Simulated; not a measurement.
# InSb: Mo on a In site, part 2 of 4

Aim: put Mo on a In site into a supercell of InSb (F-43m host), relax it, and see where its spin, its levels and any extra charge sit.

DFT PBE, scalar-relativistic, plane waves, PAW. The steps go on from the part before.

**4. The neutral defect**

input.yaml reads:

```yaml
crystal:
  lattice:
    - [0.0, 9.7173, 9.7173]
    - [9.7173, 0.0, 9.7173]
    - [9.7173, 9.7173, 0.0]
  atoms:
    - { symbol: Mo, position: [-0.0001344133, 0.0004273072, 0.0001540458], spin: 1.11 }
    - { symbol: In, position: [-0.000657058, -0.0006008718, 0.3327895277] }
    - { symbol: In, position: [-0.0006058949, -0.0005417675, 0.6688388784] }
    - { symbol: In, position: [-0.000709604, 0.3329794274, -0.0006860727] }
    - { symbol: In, position: [0.000497769, 0.3332862837, 0.3331626399] }
    - { symbol: In, position: [-0.0007212964, 0.3328536101, 0.6686979342] }
    - { symbol: In, position: [-0.0006391816, 0.668967853, -0.0005887189] }
    - { symbol: In, position: [-0.0006954776, 0.6688853669, 0.3326118888] }
    - { symbol: In, position: [-0.000543122, 0.6669121598, 0.6669035865] }
    - { symbol: In, position: [0.3326749229, -0.0006462147, -0.0005784105] }
    - { symbol: In, position: [0.3331531164, 0.0001699355, 0.3333540959] }
    - { symbol: In, position: [0.3326752634, -0.000707239, 0.6687791858] }
    - { symbol: In, position: [0.3331640632, 0.3332186635, 0.0003651391] }
    - { symbol: In, position: [0.3331562466, 0.3331513115, 0.3331907295] }
    - { symbol: In, position: [0.3340123472, 0.3339521157, 0.6659896268] }
    - { symbol: In, position: [0.332612116, 0.6687584887, -0.0006231193] }
    - { symbol: In, position: [0.3339538714, 0.6659447055, 0.3339667802] }
    - { symbol: In, position: [0.3339254744, 0.6659945031, 0.6661513071] }
    - { symbol: In, position: [0.6686384732, -0.0005817645, -0.0006198953] }
    - { symbol: In, position: [0.6685934551, -0.0006231097, 0.3328120946] }
    - { symbol: In, position: [0.6669315896, -0.0008030029, 0.6670063926] }
    - { symbol: In, position: [0.6686065313, 0.3327494681, -0.0006258024] }
    - { symbol: In, position: [0.6661014298, 0.3339427452, 0.3339503264] }
    - { symbol: In, position: [0.666137137, 0.3339085861, 0.6660613819] }
    - { symbol: In, position: [0.66695271, 0.6669364688, -0.0006516409] }
    - { symbol: In, position: [0.6660885261, 0.6659886697, 0.3339779019] }
    - { symbol: In, position: [0.6669179426, 0.6669004233, 0.6668510205] }
    - { symbol: Sb, position: [0.0779828534, 0.0782890601, 0.0781211615], spin: 0.2 }
    - { symbol: Sb, position: [0.082512408, 0.0826414647, 0.4175950023] }
    - { symbol: Sb, position: [0.0779525477, 0.0781739324, 0.7662431606], spin: 0.2 }
    - { symbol: Sb, position: [0.0825284463, 0.4177363363, 0.0825201289] }
    - { symbol: Sb, position: [0.0825147425, 0.4176416833, 0.4174566381] }
    - { symbol: Sb, position: [0.0841941981, 0.41671486, 0.749613761] }
    - { symbol: Sb, position: [0.0779236551, 0.7665419972, 0.0779552068], spin: 0.2 }
    - { symbol: Sb, position: [0.0841264142, 0.7496859583, 0.4166746934] }
    - { symbol: Sb, position: [0.0841016015, 0.7497434539, 0.7497154415] }
    - { symbol: Sb, position: [0.4174035023, 0.0825597908, 0.0827043797] }
    - { symbol: Sb, position: [0.4173323077, 0.0824816497, 0.4175277011] }
    - { symbol: Sb, position: [0.4166703232, 0.0840862621, 0.749696501] }
    - { symbol: Sb, position: [0.4173486992, 0.417521294, 0.0825351573] }
    - { symbol: Sb, position: [0.4165997181, 0.4164268435, 0.4164907077] }
    - { symbol: Sb, position: [0.4166385913, 0.4164807038, 0.750301892] }
    - { symbol: Sb, position: [0.4166907763, 0.749633114, 0.0841197731] }
    - { symbol: Sb, position: [0.4166023643, 0.7500912187, 0.4166477728] }
    - { symbol: Sb, position: [0.4166565938, 0.7495831949, 0.7496709599] }
    - { symbol: Sb, position: [0.7659330383, 0.0781149495, 0.0781171963], spin: 0.2 }
    - { symbol: Sb, position: [0.749634853, 0.0840652489, 0.4167750471] }
    - { symbol: Sb, position: [0.7496919794, 0.0840268785, 0.7496910005] }
    - { symbol: Sb, position: [0.749600299, 0.4167255883, 0.0841055482] }
    - { symbol: Sb, position: [0.7504514154, 0.4164797308, 0.4165460398] }
    - { symbol: Sb, position: [0.7495949776, 0.4166781261, 0.7496681274] }
    - { symbol: Sb, position: [0.7496645243, 0.7497088789, 0.0841354883] }
    - { symbol: Sb, position: [0.7496083952, 0.749660027, 0.4166144532] }
    - { symbol: Sb, position: [0.7501279102, 0.749840735, 0.7500058533] }
magnetization:
  spin_polarized: true
basis:
  ecutwfc: 420
  fft_grid_basis: typed
kpoints:
  mp_grid: { grid: [1, 1, 1] }
hamiltonian:
  xc: pbe
  pseudopotentials: { kind: paw }
scf:
  occupations: { method: gaussian, width: 0.05 }
output:
  forces: true
  stress: false
  eigenvalues: true
  bader: true
  write_density: true
  volumetric_format: npy
  populations: true
```

The run is started by

```console
$ dft run input.yaml --threads 8 --pin off --max-ram 16384MiB --backend cpu --events-out ev --progress --plain --runs-dir out
```

What it wrote:

```text
Warning: RAYON_NUM_THREADS=8 ignored (pool sized by the plan → 8); use --threads N
[... 10 set-up lines as earlier in the session ...]
Crystal: 54 atoms, lattice volume = 1835.130 Å³
Basis set: ecut = 420 eV, 35749 PW (Γ), exchange–correlation on 192×192×192 points (8 copies of the dense FFT grid, shifted against one another)
Bands: 456, of which v1, the nominal top of the filled ones, is band 379 counted from 1 (378 counted from 0)
[... 2 set-up lines as earlier in the session ...]
Magnetic group: BNS 1.1 (UNI 1), of the structure as read, at distance tolerance 1.2e-4 Å
k-points: 1
[... 8 set-up lines as earlier in the session ...]
Starting moments: Σ|m| = 1.91 μB on 5 of 54 sites
[... 2 set-up lines as earlier in the session ...]
iter 1 solved again at ethr=2.27e-3 eV; its pass at ethr=3.10e-3 eV (dr2=1.72e1 eV) is discarded
SCF iter   1: F=—  HF=-325574.534380 eV  |F-HF|=—  |Δ(HF+E_count)|=         —  Δρ=1.31e-2 (↑1.29e-2 ↓1.31e-2)  dr2=1.73e1  dr2_m=5.82e-2  M=1.864 μB ∫|m|=1.989 μB  β_m=0.30  ethr=2.27e-3  ⟨swp⟩=1.0  Hψ=4554  notcnv=0
Mixer restart at iter 1: flushing history
preconditioner: auto → Resta (q_TF=auto, 2.354 Å⁻¹)  ε∞=3.2  [insulator: Δε(μ)=0.301 eV  Ē_g=12.733 eV  σ=0.050 eV  W_gap=0.57  n_scr=410 (ndim 8)  ℏωp=19.0 eV  f_vac=0.015  D(μ)=33.21/eV (n_scr^D=168)  ε∞_Penn≈3.2]
spin=Collinear: Resta preconditioning applied to the charge; magnetization (m = ρ↑ − ρ↓) channel mixes plain (no charge-response kernel on spin).
[... 2 lines left out ...]
spin=Collinear: Kerker preconditioning applied to the charge; magnetization (m = ρ↑ − ρ↓) channel mixes plain (no charge-response kernel on spin).
[... 4 lines left out ...]
spin=Collinear: Resta preconditioning applied to the charge; magnetization (m = ρ↑ − ρ↓) channel mixes plain (no charge-response kernel on spin).
[... 6 lines left out ...]
SCF iter  12: F=—  HF=-325573.128312 eV  |F-HF|=—  |Δ(HF+E_count)|=   4.46e-7  Δρ=1.08e-6 (↑9.99e-7 ↓1.08e-6)  dr2=1.40e-7  dr2_m=5.28e-10  M=2.453 μB ∫|m|=2.797 μB  β_m=0.91  ethr=2.20e-10  ⟨swp⟩=2.0  Hψ=1654  notcnv=0  defer=134
SCF iter  13: F=—  HF=-325573.128312 eV  |F-HF|=—  |Δ(HF+E_count)|=   1.43e-7  Δρ=5.30e-7 (↑5.30e-7 ↓4.47e-7)  dr2=3.66e-8  dr2_m=1.59e-10  M=2.453 μB ∫|m|=2.797 μB  β_m=0.85  ethr=1.85e-11  ⟨swp⟩=2.0  Hψ=1669  notcnv=0  defer=134
SCF iter  14: F=-325573.128312 eV  HF=-325573.128312 eV  |F-HF|=1.40e-9  |Δ(HF+E_count)|=   1.98e-8  Δρ=1.22e-7 (↑1.18e-7 ↓1.22e-7)  dr2=4.39e-9  dr2_m=6.52e-12  M=2.453 μB ∫|m|=2.797 μB  ethr=4.84e-12  ⟨swp⟩=11.5  Hψ=4973  notcnv=0
SCF 1 converged in 14 iterations: F = -325573.128312 eV  dr2 = 4.39e-9
SCF converged after 14 iterations
Magnetization: 2.4532 μB (379.7266 up, 377.2734 down)
Absolute magnetization: 2.8126 μB (∫|ρ↑−ρ↓|, with the PAW one-centre terms)
Spin contamination: 0.1908 ħ² per cell (⟨S²⟩ above its minimum at these occupations)
Per-site moments (μB) at R_I (Å): [(1.11234089491062, 1.0825351179599991), (0.015538473966377997, 1.1558214738030748), (0.015586917140626074, 1.1558021738681232), (0.015547323890988384, 1.1557358689213788), (0.0043032931236019565, 1.1573362641800111), (0.015612813611330512, 1.155714658491384), (0.01562371341094339, 1.1557776428581585), (0.01563957582097964, 1.1557282624823029), (0.0033840710383281755, 1.1540160531659303), (0.015505319847099438, 1.155882201270132), (0.004302252578574607, 1.1574858696906964), (0.015556068595787589, 1.1558183271103062), (0.004303898626224596, 1.1574143432346227), (0.004306450054521751, 1.1572094110504354), (0.004394072081404124, 1.1546689013395701), (0.01560486460920883, 1.1557746830335474), (0.004392383487956947, 1.154706295151173), (0.004393060971814834, 1.1548325687223013), (0.015515493545375944, 1.1557330191106605), (0.015543690985054382, 1.1557509618763409), (0.0033680345233211705, 1.1541420615777869), (0.015589644474079256, 1.1557929232113577), (0.004396068721941812, 1.1547418205687008), (0.004396228456470889, 1.1548125550293356), (0.0033759096929362365, 1.154078724583397), (0.004395250845465872, 1.154752384652474), (0.003385694467563947, 1.1539054440749805), (-0.01561412062893547, 1.0828166007239306), (-0.0015133572480024433, 1.1600993006572677), (-0.01562446146879834, 1.0826537586498695), (-0.001557225836003351, 1.1600845255536483), (-0.001628148741933233, 1.1601194976306854), (0.01706076687297485, 1.155758253439091), (-0.015623787414472548, 1.0825351179599991), (0.01709064872621349, 1.1557282624823029), (0.017153027657075937, 1.1557776428581585), (-0.0014738488395196554, 1.1601428213562577), (-0.0015444447809552459, 1.160213169333677), (0.0170462493430187, 1.1558183271103062), (-0.001588221816547096, 1.1601779575531141), (0.008457617853361377, 1.1548190826790259), (0.0084570056071829, 1.1546689013395701), (0.01707321784456184, 1.1557746830335474), (0.008460996012721846, 1.154706295151173), (0.01712116188536682, 1.1558230661064859), (-0.015616130761088504, 1.0827547810256086), (0.017008106669365253, 1.1557509618763409), (0.017062041106635714, 1.1557330191106605), (0.017006879914460572, 1.1557358689213788), (0.008453099083203146, 1.1547418205687008), (0.017058132812345108, 1.155714658491384), (0.017097990187449893, 1.155781287808518), (0.017094958542591063, 1.1557808501942426), (0.006271262730322794, 1.1539054440749805)]
Free energy (F): -325573.128312 eV
Harris-Foulkes:  -325573.128312 eV  (|F-HF|=1.40e-9)
Internal energy: -325573.084139 eV  (E = F + TS)
E sigma→0 (E₀):  -325573.106226 eV
Entropy (-TS):   -0.044173 eV (-0.818 meV/atom)
Fermi energy:    7.383826 eV
--- Per-component energies (eV) ---
  E_band       = -7118.805783
  E_kinetic    = 12401.204294
  E_local      = -86775.736500  (includes V_loc(G=0)·N_el)
  E_nonlocal   = 19500.925875
  E_hartree    = 37322.039103
  E_xc         = -9519.451297
  E_vxc        = -5411.850194  (∫ρ·V_xc dr)
  E_paw        = -234816.674695  (= ΣΔE_a)
  E_vpaw       = -21477.429806  (= ΣTr[D̂ρ^β])
  E_aug_tail   = 0.000667  (compensation charges beyond the density's cutoff)
  E_ewald      = -63685.391585
  E_smearing   = -0.044173  (= −TS)
  E_closure    = 0.000000  (closes the sum)
  Σ components = -325573.128312   (vs F -325573.128312, Δ=0.00e0)
--- Forces (eV/Å), atoms counted from 1 ---
  atom   1  Mo    -0.00109650    -0.00034639     0.00003928
  atom   2  In     0.00034516    -0.00048239    -0.00821343
  atom   3  In    -0.00098894    -0.00082327    -0.00824022
  atom   4  In    -0.00155624    -0.00677893    -0.00164285
  atom   5  In    -0.00109912     0.00337645     0.00352866
  atom   6  In     0.00600235     0.00014050     0.00017277
  atom   7  In    -0.00065446    -0.00825389    -0.00053780
  atom   8  In     0.00750679     0.00094763    -0.00159130
  atom   9  In     0.00828349    -0.00580166    -0.00431215
  atom  10  In    -0.00818715    -0.00066152     0.00040917
  atom  11  In     0.00336941    -0.00146242     0.00372622
  atom  12  In     0.00026780     0.00590097     0.00061959
  atom  13  In     0.00279211     0.00361181    -0.00174597
  atom  14  In    -0.00429302    -0.00322441    -0.00394964
  atom  15  In    -0.00266135     0.00107306     0.01172001
  atom  16  In    -0.00083369     0.00044580     0.00776983
  atom  17  In    -0.00170118     0.01260198    -0.00008812
  atom  18  In    -0.01311567     0.00048483     0.00029361
  atom  19  In    -0.00564825     0.00148006     0.00003467
  atom  20  In    -0.00022910     0.00539982    -0.00154141
  atom  21  In    -0.00500268     0.00645874    -0.00622012
  atom  22  In     0.00146361    -0.00184553     0.00717348
  atom  23  In     0.01122532     0.00056840    -0.00189050
  atom  24  In    -0.00221748    -0.01191326    -0.00147388
  atom  25  In    -0.00487151    -0.00659422     0.00629901
  atom  26  In    -0.00109150    -0.00016762    -0.01243204
  atom  27  In     0.00555285     0.00458230     0.00442457
  atom  28  Sb     0.00259475     0.00289778     0.00318363
  atom  29  Sb    -0.00122369     0.00114074    -0.00192072
  atom  30  Sb    -0.00489807    -0.00333180     0.00414624
  atom  31  Sb    -0.00022052    -0.00052852    -0.00052145
  atom  32  Sb     0.00091194    -0.00072204    -0.00141345
  atom  33  Sb     0.00148975    -0.00081678    -0.00776251
  atom  34  Sb    -0.00559607     0.00442057    -0.00426872
  atom  35  Sb     0.00165165    -0.00720231     0.00024632
  atom  36  Sb     0.00603607    -0.00211740    -0.00100179
  atom  37  Sb    -0.00285523    -0.00096866     0.00035602
  atom  38  Sb     0.00056939     0.00400987     0.00143910
  atom  39  Sb    -0.00145737     0.00199239    -0.00701867
  atom  40  Sb    -0.00039866     0.00157628     0.00277638
  atom  41  Sb    -0.00232352    -0.00280689    -0.00226679
  atom  42  Sb     0.00559569     0.00487117    -0.00391357
  atom  43  Sb    -0.00032791    -0.00723803     0.00177145
  atom  44  Sb     0.00660754    -0.00545953     0.00543746
  atom  45  Sb     0.00788654     0.00079884     0.00178993
  atom  46  Sb     0.00238277    -0.00348594    -0.00490082
  atom  47  Sb    -0.00641310    -0.00052060     0.00039079
  atom  48  Sb     0.00085656     0.00510785     0.00026677
  atom  49  Sb    -0.00641144     0.00018278     0.00042110
  atom  50  Sb    -0.00244764     0.00398900     0.00407994
  atom  51  Sb     0.00042146     0.00679038     0.00044957
  atom  52  Sb    -0.00100379    -0.00207934     0.00607033
  atom  53  Sb     0.00255486     0.00138307     0.00760714
  atom  54  Sb     0.00445420    -0.00060021     0.00222234
  max |Σ_I F_I| component: 2.79e-6 eV/Å
--- Band table (eV) ---
[... 2 lines left out ...]
--- Löwdin populations: 54 sites ---
  site symbol       q [e]    m [muB]
     0     Mo     13.9338     1.5945
     1     In     13.0002     0.0432
     2     In     13.0001     0.0433
     3     In     13.0002     0.0433
     4     In     12.9954     0.0081
     5     In     13.0001     0.0435
     6     In     13.0001     0.0435
     7     In     13.0001     0.0435
     8     In     12.9792    -0.0012
     9     In     13.0002     0.0431
    10     In     12.9955     0.0081
    11     In     13.0001     0.0433
    12     In     12.9954     0.0081
    13     In     12.9954     0.0081
    14     In     12.9884     0.0068
    15     In     13.0000     0.0434
    16     In     12.9884     0.0068
    17     In     12.9884     0.0068
    18     In     13.0001     0.0432
    19     In     13.0001     0.0432
    20     In     12.9792    -0.0012
    21     In     13.0001     0.0434
    22     In     12.9883     0.0068
    23     In     12.9883     0.0068
    24     In     12.9792    -0.0012
    25     In     12.9884     0.0068
    26     In     12.9792    -0.0012
    27     Sb     14.9485    -0.0522
    28     Sb     14.9580    -0.0065
    29     Sb     14.9481    -0.0523
    30     Sb     14.9581    -0.0066
    31     Sb     14.9582    -0.0068
    32     Sb     14.9734     0.0343
    33     Sb     14.9478    -0.0523
    34     Sb     14.9735     0.0344
    35     Sb     14.9736     0.0345
    36     Sb     14.9580    -0.0064
    37     Sb     14.9581    -0.0066
    38     Sb     14.9736     0.0343
    39     Sb     14.9582    -0.0067
    40     Sb     14.9806     0.0150
    41     Sb     14.9806     0.0150
    42     Sb     14.9736     0.0343
    43     Sb     14.9806     0.0150
    44     Sb     14.9736     0.0344
    45     Sb     14.9484    -0.0522
    46     Sb     14.9735     0.0342
    47     Sb     14.9736     0.0343
    48     Sb     14.9735     0.0342
    49     Sb     14.9806     0.0150
    50     Sb     14.9735     0.0343
    51     Sb     14.9736     0.0344
    52     Sb     14.9735     0.0344
    53     Sb     14.9811     0.0111
  spilling = 0.001465 (of n_electrons = 757.000000)
--- Bader charges: 54 sites ---
  site symbol  charge [e]  shift [e]    m [muB]
     0     Mo      0.4417     0.0001     1.4527
     1     In      0.4927     0.0004     0.0319
     2     In      0.4926     0.0004     0.0320
     3     In      0.4927     0.0004     0.0319
     4     In      0.5055     0.0005     0.0074
     5     In      0.4928     0.0004     0.0321
     6     In      0.4926     0.0004     0.0321
     7     In      0.4927     0.0004     0.0321
     8     In      0.5120     0.0006     0.0050
     9     In      0.4927     0.0004     0.0318
    10     In      0.5054     0.0005     0.0074
    11     In      0.4927     0.0004     0.0319
    12     In      0.5054     0.0005     0.0074
    13     In      0.5055     0.0005     0.0074
    14     In      0.5111     0.0006     0.0080
    15     In      0.4927     0.0004     0.0320
    16     In      0.5111     0.0006     0.0080
    17     In      0.5111     0.0006     0.0080
    18     In      0.4926     0.0004     0.0319
    19     In      0.4927     0.0004     0.0319
    20     In      0.5120     0.0006     0.0049
    21     In      0.4928     0.0004     0.0320
    22     In      0.5111     0.0006     0.0080
    23     In      0.5111     0.0006     0.0080
    24     In      0.5120     0.0006     0.0049
    25     In      0.5111     0.0006     0.0080
    26     In      0.5120     0.0006     0.0050
    27     Sb     -0.4654     0.0001     0.0107
    28     Sb     -0.4953     0.0005     0.0000
    29     Sb     -0.4649     0.0001     0.0107
    30     Sb     -0.4953     0.0005     0.0000
    31     Sb     -0.4956     0.0005    -0.0002
    32     Sb     -0.5077     0.0006     0.0341
    33     Sb     -0.4643     0.0001     0.0106
    34     Sb     -0.5078     0.0006     0.0341
    35     Sb     -0.5079     0.0006     0.0343
    36     Sb     -0.4953     0.0005     0.0001
    37     Sb     -0.4955     0.0005     0.0000
    38     Sb     -0.5079     0.0006     0.0340
    39     Sb     -0.4955     0.0005    -0.0001
    40     Sb     -0.5132     0.0006     0.0147
    41     Sb     -0.5133     0.0006     0.0147
    42     Sb     -0.5079     0.0006     0.0341
    43     Sb     -0.5133     0.0006     0.0148
    44     Sb     -0.5079     0.0006     0.0342
    45     Sb     -0.4652     0.0001     0.0107
    46     Sb     -0.5078     0.0006     0.0340
    47     Sb     -0.5078     0.0006     0.0341
    48     Sb     -0.5077     0.0006     0.0340
    49     Sb     -0.5132     0.0006     0.0147
    50     Sb     -0.5078     0.0006     0.0341
    51     Sb     -0.5078     0.0006     0.0341
    52     Sb     -0.5078     0.0006     0.0341
    53     Sb     -0.5111     0.0007     0.0090
  estimated error of the sums over rays = 3.5e-4 e
```

Wall time 3.6 min (8 threads of Arm Neoverse N1, shared host); peak memory 4.6 GiB.

Spin density, up less down.

Spin density, up less down in a lattice plane of the grid's cell (edges 13.74 and 13.74 Å, at 0.000 of the third edge), which holds Mo and In.

Ten even steps from '0' (-7.37 × 10⁻³ e/Å³) to '9' (316.65 × 10⁻³ e/Å³):
```
662000000000000000000002
011000000000000000000000
000000000000000000000000
000000000000000000000000
000000000000000000000000
000000000000000000000000
000000000000000000000000
000000000000000000000000
000000000000000000000000
000000000000000000000000
000000000000000000000000
000000000000000000000000
000000000000000000000000
000000000000000000000000
000000000000000000000000
000000000000000000000000
000000000000000000000000
000000000000000000000011
620000000000000000000026
971000000000000000000017
```
Columns run along the first of these edges and rows up along the second, over one cell in 24 and 20 even steps from the bottom left corner. Atoms in the plane (fractional): Mo at (1.00, 0.00), In at (1.00, 0.33), In at (1.00, 0.67), In at (0.33, 1.00), In at (0.33, 0.33), In at (0.33, 0.67), In at (0.67, 1.00), In at (0.67, 0.33), In at (0.67, 0.67).

*How large is the moment, and where does it sit?*

The supercell carries 2.5 μB.
The unpaired spin is localised: about 60 % lies on the atoms within 3.2 Å of the site, which are 10 % of all atoms; mostly on the Mo atom at the site (55 %).

Density of the defect cell less that of the perfect one in a lattice plane of the grid's cell (edges 13.74 and 13.74 Å, at 0.000 of the third edge), which holds Mo and In.

Ten even steps from ' ' (-6.59 e/Å³) to '@' (0.61 e/Å³):
```
@@@@@@@@@@@@@@@@@@@@@@@@@@@@@@@@@@@@@@@@@@@@@@@@
@@@@@@@@@@@@@@@@@@@@@@@@@@@@@@@@@@@@@@@@@@@@@@@@
@@@@@@@@@@@@@@@@@@@@@@@@@@@@@@@@@@@@@@@@@@@@@@@@
@@@@@@@@@@@@@@@@@@@@@@@@@@@@@@@@@@@@@@@@@@@@@@@@
@@@@@@@@@@@@@@@@@@@@@@@@@@@@@@@@@@@@@@@@@@@@@@@@
@@@@@@@@@@@@@@@@@@@@@@@@@@@@@@@@@@@@@@@@@@@@@@@@
%%%%@@@@@@@@@@@@%%%%@@@@@@@@@@@@@@@@@@@@@@@@@@@@
@@%%@@@@@@@@@@@@@@%%@@@@@@@@@@@@@@@@@@@@@@@@@@@@
@@@@@@@@@@@@@@@@@@@@@@@@@@@@@@@@@@@@@@@@@@@@@@@@
@@@@@@@@@@@@@@@@@@@@@@@@@@@@@@@@@@@@@@@@@@@@@@@@
@@@@@@@@@@@@@@@@@@@@@@@@@@@@@@@@@@@@@@@@@@@@@@@@
@@@@@@@@@@@@@@@@@@@@@@@@@@@@@@@@@@@@@@@@@@@@@@@@
%%%%@@@@@@@@@@@@@@@@@@@@@@@@@@%%@@@@@@@@@@@@@@@@
@@@@@@@@@@@@@@@@@@@@@@@@@@@@@@@@@@@@@@@@@@@@@@@@
@@@@@@@@@@@@@@@@@@@@@@@@@@@@@@@@@@@@@@@@@@@@@@@@
@@@@@@@@@@@@@@@@@@@@@@@@@@@@@@@@@@@@@@@@@@@@@@@@
@@@@@@@@@@@@@@@@@@@@@@@@@@@@@@@@@@@@@@@@@@@@@@@@
@@@@@@@@@@@@@@@@@@@@@@@@@@@@@@@@@@@@@@@@@@@@@@@@
@@@@@@@@@@@@@@@@%%@@@@@@@@@@@@%%@@@@@@@@@@@@@@@@
  @@@@@@@@@@@@@@@@%%@@@@@@@@@@%%@@@@@@@@@@@@@@@@
```
Columns run along the first of these edges and rows up along the second, over one cell in 24 and 20 even steps from the bottom left corner. Atoms in the plane (fractional): Mo at (1.00, 0.00), In at (1.00, 0.33), In at (1.00, 0.67), In at (0.33, 1.00), In at (0.33, 0.33), In at (0.33, 0.67), In at (0.67, 1.00), In at (0.67, 0.33), In at (0.67, 0.67).

(Continued in part 3 of 4.)
